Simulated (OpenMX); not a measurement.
# TaCo in OpenMX: convergence with ElectronicTemperature

Input of the first run (ElectronicTemperature 3000 K); the others differ in this setting and in those tied to it:

File TaCo.dat:

```
System.CurrrentDirectory             ./
System.Name                          TaCo
DATA.PATH                            ./DFT_DATA13
level.of.stdout                      1
level.of.fileout                     1
Species.Number                       2
<Definition.of.Atomic.Species
  Ta  Ta7.0-s3p2d2           Ta_PBE13
  Co  Co6.0H-s2p2d1          Co_PBE13H
Definition.of.Atomic.Species>

Atoms.Number                         2
Atoms.SpeciesAndCoordinates.Unit     Ang
<Atoms.SpeciesAndCoordinates
    1  Ta    0.0326753810   -0.0186773447   -0.0195272912   6.500  6.500
    2  Co    1.6825872756    1.5221621707    1.5499403869   9.500  7.500
Atoms.SpeciesAndCoordinates>

Atoms.UnitVectors.Unit               Ang
<Atoms.UnitVectors
     3.0683990000    0.0000000000    0.0000000000
     0.0000000000    3.0683990000    0.0000000000
     0.0000000000    0.0000000000    3.0683990000
Atoms.UnitVectors>

scf.XcType                           GGA-PBE
scf.SpinPolarization                 on
scf.ElectronicTemperature            3000.0
scf.energycutoff                     500.0
scf.maxIter                          160
scf.EigenvalueSolver                 band
scf.Kgrid                            7 7 7
scf.Mixing.Type                      rmm-diisk
scf.Init.Mixing.Weight               0.01
scf.Min.Mixing.Weight                0.001
scf.Max.Mixing.Weight                0.2
scf.Mixing.History                   40
scf.Mixing.StartPulay                15
scf.criterion                        1.0e-8
scf.stress.tensor                    on
MD.Type                              nomd
```

Potentials or basis: OpenMX 2013 PBE set, Ta7.0-s3p2d2, Co6.0H-s2p2d1, grid cutoff 500 Ry.

Run with:

```sh
$ openmx TaCo.dat -nt 1 > TaCo.std
```

The cell isn't the ideal one: atoms moved at random, drawn with an rms of 0.15 Å.

The cell comes from a database or a generator and needn't be the stable form of this composition.

Hardware: 1 thread of Intel(R) Xeon(R) 6975P-C (Granite Rapids), with other jobs on the host.

Task: The values tried are 3000 K, 2000 K, 1200 K, 800 K, 500 K, 300 K, 150 K, 75 K, loosest first. From which on does the energy stay within 1 meV/atom of the tightest run that finished?

Result: From 500 K on.

```csv
ElectronicTemperature,"energy less the tightest run, at zero smearing (meV/atom)",pressure (GPa),largest force (eV/Å),largest site moment (μB),SCF cycles,CPU time (s),peak memory (GiB)
3000 K,9.98,3.11,0.544,0.71,39,250,1
2000 K,8.59,3.51,0.591,1.10,34,230,1
1200 K,3.45,4.26,0.650,1.36,29,210,1
800 K,1.04,4.58,0.674,1.44,30,260,1
500 K,0.10,4.77,0.680,1.48,33,230,1
300 K,-0.04,4.84,0.675,1.49,33,240,1
150 K,-0.01,4.87,0.666,1.49,34,250,1
75 K,0.00,4.89,0.662,1.49,34,270,1
```

Against the tightest run, the pressure stays within 0.1 GPa from 300 K on; the largest force stays within 0.005 eV/Å from 150 K on; the largest site moment stays within 0.02 μB from 500 K on. The tightest run that finished is the yardstick and may itself not be fully converged.

Spin-orbit coupling is left out, which matters for the levels of Ta.
